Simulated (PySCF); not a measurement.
**trifluoroacetic acid (C₂HF₃O₂): NMR shifts and electronic excitations at several levels of theory**

How much do the NMR shifts and electronic excitations of trifluoroacetic acid (C₂HF₃O₂) (`O=C(O)C(F)(F)F`) depend on the level of theory, and what does each level cost?

Computed with PySCF 2.14.0, with density-fitted response routines of our own, on a single molecule in the gas phase. Atoms are numbered from 0 throughout.

**What was measured.**

University of Colorado NMR facility, 19F NMR Reference Standards reports: 19F shift of F4, F5, F6 against CFCl3 (phase not stated) -76.55 ppm.

NIST CCCBDB Release 22 (SRD 101), experimental dipoles reports, for the gas: dipole moment 2.28 D.

The runs below are set against these values where they give the same quantity.

## 1. The molecule as given

8 atoms, charge 0, multiplicity 1; geometry from: GFN2-xTB.

Bonds of the start (Å): O0–C1 1.19, C1–O2 1.32, C1–C3 1.56, C3–F4 1.33, C3–F5 1.34, C3–F6 1.34, O2–H7 0.97.

## 2. Geometry optimisation at PBE0-D3(BJ)/def2-SVP

The job: settings as JSON, then the geometry in Å.

```
{"job": {"xc": "PBE0", "basis": "def2-SVP", "d3": "d3bj", "grid": 1, "kind": "geom"}, "charge": 0, "multiplicity": 1}
O      0.858191     1.288407    -0.852249
C      0.551921     0.323071    -0.226779
O      1.363061    -0.563207     0.312051
C     -0.925238    -0.075287     0.075966
F     -1.781700     0.791506    -0.455146
F     -1.206610    -1.284746    -0.418859
F     -1.149622    -0.117318     1.393097
H      2.299054    -0.353014     0.147353
```

The program printed:

```text
step   0  E = -525.88507411  max force = 0.010568
step   1  E = -525.88503275  max force = 0.014215
step   2  E = -525.88610634  max force = 0.006105
step   3  E = -525.88628326  max force = 0.002724
step   4  E = -525.88630437  max force = 0.000987
step   5  E = -525.88630756  max force = 0.000470
step   6  E = -525.88630845  max force = 0.000586
step   7  E = -525.88631043  max force = 0.000207
optimisation converged
```

It took 27 s on 1 thread, shared host.

Relaxation path: (the energy doesn't fall at every step)

```tsv
step	energy from step 0 (eV)	largest force component (eV/Å)
0	0.0000	0.5434
1	0.0011	0.7310
2	-0.0281	0.3139
3	-0.0329	0.1401
4	-0.0335	0.0508
5	-0.0336	0.0242
6	-0.0336	0.0301
7	-0.0336	0.0106
```

Distances of close pairs at the start and the end, largest changes first:

```tsv
bond	before (Å)	after (Å)	change (Å)
C1–C3	1.560	1.540	-0.020
C3–F4	1.329	1.319	-0.010
C1–O2	1.317	1.326	+0.009
C3–F6	1.337	1.329	-0.007
C3–F5	1.337	1.331	-0.006
O0–C1	1.190	1.194	+0.003
O2–H7	0.973	0.971	-0.003
```

The final coordinates are the input of the step that follows.

```tsv
at the end point	value
point group (found at 0.08 Å tolerance)	C1
rotational constants (GHz, main isotopes)	3.894, 2.518, 2.088
dipole moment (D)	2.20
```

## 3. Nuclear shieldings: PBE0/pcSseg-0

The job: settings as JSON, then the geometry in Å.

```
{"job": {"kind": "nmr", "xc": "PBE0", "basis": "pcSseg-0", "pop": true}, "charge": 0, "multiplicity": 1}
O      0.480300     1.036117    -1.318956
C      0.380826     0.171108    -0.502506
O      1.157135    -0.897905    -0.393235
C     -0.712844     0.147547     0.581310
F     -1.412465     1.265600     0.544660
F     -1.532043    -0.880445     0.372091
F     -0.172644     0.015749     1.788747
H      1.820785    -0.851463    -1.099882
```

Level: GIAO PBE0/pcSseg-0 NMR shielding, non-relativistic, gas phase.

The program printed:

```text
coarse grid: 8224 points
cycle   1  E = -524.8366559521  dE =  1.546e+00  |g| = 1.192e+00  |ddm| = 3.177e+00
cycle   2  E = -524.1684617604  dE =  6.682e-01  |g| = 2.301e+00  |ddm| = 3.378e+00
cycle   3  E = -525.1052810939  dE = -9.368e-01  |g| = 3.759e-01  |ddm| = 2.367e+00
cycle   4  E = -525.1295572066  dE = -2.428e-02  |g| = 1.096e-01  |ddm| = 3.902e-01
cycle   5  E = -525.1316268417  dE = -2.070e-03  |g| = 1.596e-02  |ddm| = 9.170e-02
cycle   6  E = -525.1316770635  dE = -5.022e-05  |g| = 5.330e-03  |ddm| = 1.523e-02
cycle   7  E = -525.1316823005  dE = -5.237e-06  |g| = 1.555e-03  |ddm| = 5.157e-03
final grid: 85016 points
cycle   8  E = -525.0186487626  dE = -1.714e-05  |g| = 6.417e-03  |ddm| = 1.516e-02
cycle   9  E = -525.0186343337  dE =  1.443e-05  |g| = 1.093e-02  |ddm| = 1.435e-02
cycle  10  E = -525.0186549776  dE = -2.064e-05  |g| = 1.925e-03  |ddm| = 1.029e-02
cycle  11  E = -525.0186556039  dE = -6.264e-07  |g| = 2.760e-04  |ddm| = 1.633e-03
cycle  12  E = -525.0186556170  dE = -1.306e-08  |g| = 4.918e-05  |ddm| = 2.260e-04
cycle  13  E = -525.0186556174  dE = -3.606e-10  |g| = 2.688e-05  |ddm| = 6.293e-05
converged SCF energy = -525.0186556174

GIAO shielding tensors (ppm)
atom      isotropic    diamagn.    paramagn.     s11        s22        s33       span
  0 O     -150.490     396.947    -547.437   -427.611   -333.644    309.785    737.396
  1 C       14.444     244.349    -229.905    -99.379     65.996     76.715    176.094
  2 O      129.130     396.236    -267.106    -50.360    195.984    241.766    292.125
  3 C       54.298     240.551    -186.253     34.856     54.062     73.976     39.121
  4 F      275.354     474.350    -198.996    207.302    278.802    339.957    132.654
  5 F      264.156     473.444    -209.288    186.437    269.429    336.603    150.166
  6 F      264.967     473.772    -208.805    187.716    270.507    336.679    148.963
  7 H       27.151      29.156      -2.005     21.360     25.802     34.290     12.930
```

It took 4 s on 1 thread, shared host.

Shifts follow as δ = σ(reference) − σ, with reference shieldings (ppm) from runs at the same level and on the same kind of geometry: 1H TMS 32.83, 13C TMS 193.5, 19F CFCl3 178.4, 17O H2O 337.9. The references are single molecules in the gas phase, so shifts against H2O, NH3, PH3, H3PO4 or CFCl3 are not on the usual liquid scales and can be off by tens of ppm. Atoms listed in one row are averaged.

```tsv
atoms	environment	σ (ppm)	δ (ppm)	measured
C1	carboxylic acid carbon	14.4	179.1	–
C3	CF3 carbon	54.3	139.2	–
H7	hydrogen on an acid hydroxyl oxygen	27.15	5.68	–
O0	carbonyl oxygen	-150.5	488.3	–
O2	acid hydroxyl oxygen	129.1	208.7	–
F4, F5, F6	fluorine of a CF3 group	268.2	-89.8	-76.5
```

Measured data from: University of Colorado NMR facility, 19F NMR Reference Standards, against CFCl3.

The run also stored atomic charges by several schemes (e):

```tsv
atoms	Mulliken	IAO	Hirshfeld	ESP fit
O0	-0.44	-0.38	-0.23	-0.53
C1	0.57	0.43	0.18	0.70
O2	-0.58	-0.42	-0.16	-0.71
C3	0.97	0.71	0.25	0.80
F4, F5, F6	-0.31	-0.24	-0.08	-0.26
```

Mayer bond orders: O0–C1 1.84, C1–O2 1.03, C1–C3 0.84, C3–F4 0.92, C3–F5 0.94, C3–F6 0.94.

## 4. Ultraviolet spectrum: HF/def2-SVPD

The job, as its differences from that of step 3:

```diff
@@ -1,2 +1,2 @@
-{"job": {"kind": "nmr", "xc": "PBE0", "basis": "pcSseg-0", "pop": true}, "charge": 0, "multiplicity": 1}
+{"job": {"kind": "uv", "xc": "HF", "basis": "def2-SVPD", "ip": true}, "charge": 0, "multiplicity": 1}
 O      0.480300     1.036117    -1.318956
```

Level: TDDFT HF/def2-SVPD, vertical, gas phase, core orbitals frozen in the response.

The program printed:

```text
final grid: 85016 points
cycle   1  E = -523.6953127897  dE =  1.645e+00  |g| = 1.202e+00  |ddm| = 3.412e+00
cycle   2  E = -523.8632370398  dE = -1.679e-01  |g| = 8.537e-01  |ddm| = 1.774e+00
cycle   3  E = -523.9878644890  dE = -1.246e-01  |g| = 1.027e-01  |ddm| = 8.831e-01
cycle   4  E = -523.9905541652  dE = -2.690e-03  |g| = 4.493e-02  |ddm| = 1.547e-01
cycle   5  E = -523.9911152877  dE = -5.611e-04  |g| = 1.240e-02  |ddm| = 7.400e-02
cycle   6  E = -523.9911901253  dE = -7.484e-05  |g| = 5.514e-03  |ddm| = 2.245e-02
cycle   7  E = -523.9912113942  dE = -2.127e-05  |g| = 1.840e-03  |ddm| = 1.550e-02
cycle   8  E = -523.9912137742  dE = -2.380e-06  |g| = 6.000e-04  |ddm| = 5.104e-03
cycle   9  E = -523.9912140086  dE = -2.345e-07  |g| = 1.971e-04  |ddm| = 1.868e-03
cycle  10  E = -523.9912140235  dE = -1.484e-08  |g| = 5.809e-05  |ddm| = 4.157e-04
cycle  11  E = -523.9912140251  dE = -1.666e-09  |g| = 1.249e-05  |ddm| = 1.470e-04
cycle  12  E = -523.9912140252  dE = -8.095e-11  |g| = 3.240e-06  |ddm| = 3.282e-05
converged SCF energy = -523.9912140252

Static polarisability (au): isotropic 31.307, principal 25.964 32.888 35.068

Singlet excitations
state   eV       nm        f      main configurations
  1   6.4241    193.0   0.00064   H->L+2 0.81
  2   9.3886    132.1   0.19639   H-1->L+2 0.76
  3  10.3644    119.6   0.00043   H-1->L 0.67
  4  10.3989    119.2   0.00041   H-2->L+2 0.61, H-1->L 0.09
  5  10.6357    116.6   0.09438   H->L 0.74, H->L+4 0.09
  6  11.9419    103.8   0.01458   H->L+1 0.39, H->L+4 0.22, H->L+5 0.10
  7  12.2328    101.4   0.03994   H-1->L+1 0.27, H-1->L+4 0.21, H-1->L+5 0.14
  8  12.4204     99.8   0.00015   H->L+3 0.67, H->L+9 0.20
  9  12.8410     96.6   0.06451   H->L+4 0.45, H->L+7 0.17, H->L+1 0.13
 10  12.8952     96.1   0.02996   H-7->L+2 0.44, H-5->L+2 0.09

Triplet excitations (Tamm-Dancoff, eV): 5.8922 5.9023 9.5159 9.9688
Vertical ionisation energy (delta-SCF) = 10.8975 eV
```

Run time: 14 s. Hardware: 1 thread, shared host.

The orbitals next to the gap, with their largest atomic shares:

```tsv
orbital	eV	atoms
HOMO−3	-18.25	O2 37 %, C1 16 %, O0 15 %
HOMO−2	-16.95	O2 30 %, O0 20 %, C1 14 %
HOMO−1	-14.51	O0 48 %, O2 35 %, C1 15 %
HOMO	-13.90	O0 63 %, C1 11 %, O2 10 %
LUMO	1.98	O2 39 %, C1 20 %, H7 16 %
LUMO+1	3.01	C3 18 %, F6 17 %, F4 15 %
LUMO+2	3.10	C1 34 %, O0 26 %, F5 11 %
```

With each of the 10 states as a Gaussian band of 0.4 eV half-width at 1/e, the curve within the window shown has maxima at 132 nm (ε 8,000), 117 nm (ε 3,800) L/(mol cm). Beyond the last state computed it falls off for lack of states. The curve at chosen wavelengths:

nm, ε (L/mol/cm) and a bar:
```
      100       2556 ##########
      104       1489 ######
      109        221 #
      113       1890 #######
      118       3480 ##############
      122       1157 #####
      127       3354 #############
      131       7672 ##############################
      136       5006 ####################
      140       1351 #####
      145         99 
      149          6 
      154          0 
      158          0 
      163          0 
      167          0 
      172          1 
      176          2 
      181          8 
      185         16 
      190         24 
      194         26 
      199         20 
      203         14 
      208          7 
      212          3
```

Ground-state properties from the same run:

```tsv
property	computed	measured
dipole moment (D)	2.33	2.28
polarisability (Å³)	4.64	–
HOMO–LUMO gap (eV)	15.88	–
−ε(HOMO) (eV)	13.90	–
```

Measured: gas; NIST CCCBDB Release 22 (SRD 101), experimental dipoles.

## 5. Excited states and response: LDA/def2-SVPD

The job, as its differences from that of step 4:

```diff
@@ -1,2 +1,2 @@
-{"job": {"kind": "uv", "xc": "HF", "basis": "def2-SVPD", "ip": true}, "charge": 0, "multiplicity": 1}
+{"job": {"kind": "uv", "xc": "LDA", "basis": "def2-SVPD", "ip": true}, "charge": 0, "multiplicity": 1}
 O      0.480300     1.036117    -1.318956
```

With the program's defaults for keys left out, this is: TDDFT LDA/def2-SVPD, vertical, gas phase, core orbitals frozen in the response.

The program printed:

```text
coarse grid: 8224 points
cycle   1  E = -522.5386217608  dE =  1.342e+00  |g| = 1.167e+00  |ddm| = 3.614e+00
cycle   2  E = -521.1873696512  dE =  1.351e+00  |g| = 2.914e+00  |ddm| = 3.553e+00
cycle   3  E = -522.7154896971  dE = -1.528e+00  |g| = 6.021e-01  |ddm| = 2.870e+00
cycle   4  E = -522.7780147519  dE = -6.253e-02  |g| = 2.143e-01  |ddm| = 6.390e-01
cycle   5  E = -522.7862090555  dE = -8.194e-03  |g| = 4.681e-02  |ddm| = 2.106e-01
cycle   6  E = -522.7866631925  dE = -4.541e-04  |g| = 1.357e-02  |ddm| = 5.579e-02
cycle   7  E = -522.7866927430  dE = -2.955e-05  |g| = 5.440e-03  |ddm| = 1.459e-02
cycle   8  E = -522.7866980516  dE = -5.309e-06  |g| = 1.056e-03  |ddm| = 5.279e-03
final grid: 85016 points
cycle   9  E = -522.8402932152  dE = -4.221e-05  |g| = 4.313e-03  |ddm| = 5.490e-02
cycle  10  E = -522.8402817966  dE =  1.142e-05  |g| = 9.065e-03  |ddm| = 9.476e-03
cycle  11  E = -522.8402952316  dE = -1.343e-05  |g| = 2.325e-03  |ddm| = 7.643e-03
cycle  12  E = -522.8402962394  dE = -1.008e-06  |g| = 6.180e-04  |ddm| = 2.256e-03
cycle  13  E = -522.8402963046  dE = -6.523e-08  |g| = 1.435e-04  |ddm| = 5.497e-04
cycle  14  E = -522.8402963083  dE = -3.706e-09  |g| = 4.235e-05  |ddm| = 1.506e-04
cycle  15  E = -522.8402963086  dE = -2.822e-10  |g| = 1.516e-05  |ddm| = 4.264e-05
converged SCF energy = -522.8402963086

Static polarisability (au): isotropic 37.317, principal 30.367 40.763 40.819

Singlet excitations
state   eV       nm        f      main configurations
  1   5.3610    231.3   0.00062   H->L 1.00
  2   7.0814    175.1   0.03510   H->L+1 0.91, H-1->L 0.08
  3   7.7841    159.3   0.00685   H-3->L 0.79, H-2->L 0.19
  4   7.8239    158.5   0.00344   H-2->L 0.79, H-3->L 0.20
  5   8.0626    153.8   0.13906   H-1->L 0.72, H->L+2 0.09
  6   8.4055    147.5   0.02931   H->L+2 0.64, H-4->L 0.32
  7   8.4318    147.0   0.00099   H-5->L 0.97
  8   8.4840    146.1   0.00195   H-1->L+1 0.98
  9   8.5087    145.7   0.01641   H-4->L 0.56, H->L+2 0.25
 10   9.1443    135.6   0.04894   H->L+3 0.91

Triplet excitations (Tamm-Dancoff, eV): 4.8588 5.9266 6.9103 7.3087
Vertical ionisation energy (delta-SCF) = 11.7986 eV
Vertical electron affinity (delta-SCF) = -0.8854 eV
```

It took 40 s on 1 thread, shared host.

This run: HOMO -7.83 eV, LUMO -2.74 eV; lowest singlet 5.36 eV.

(Part 1 of 2 ends here.)
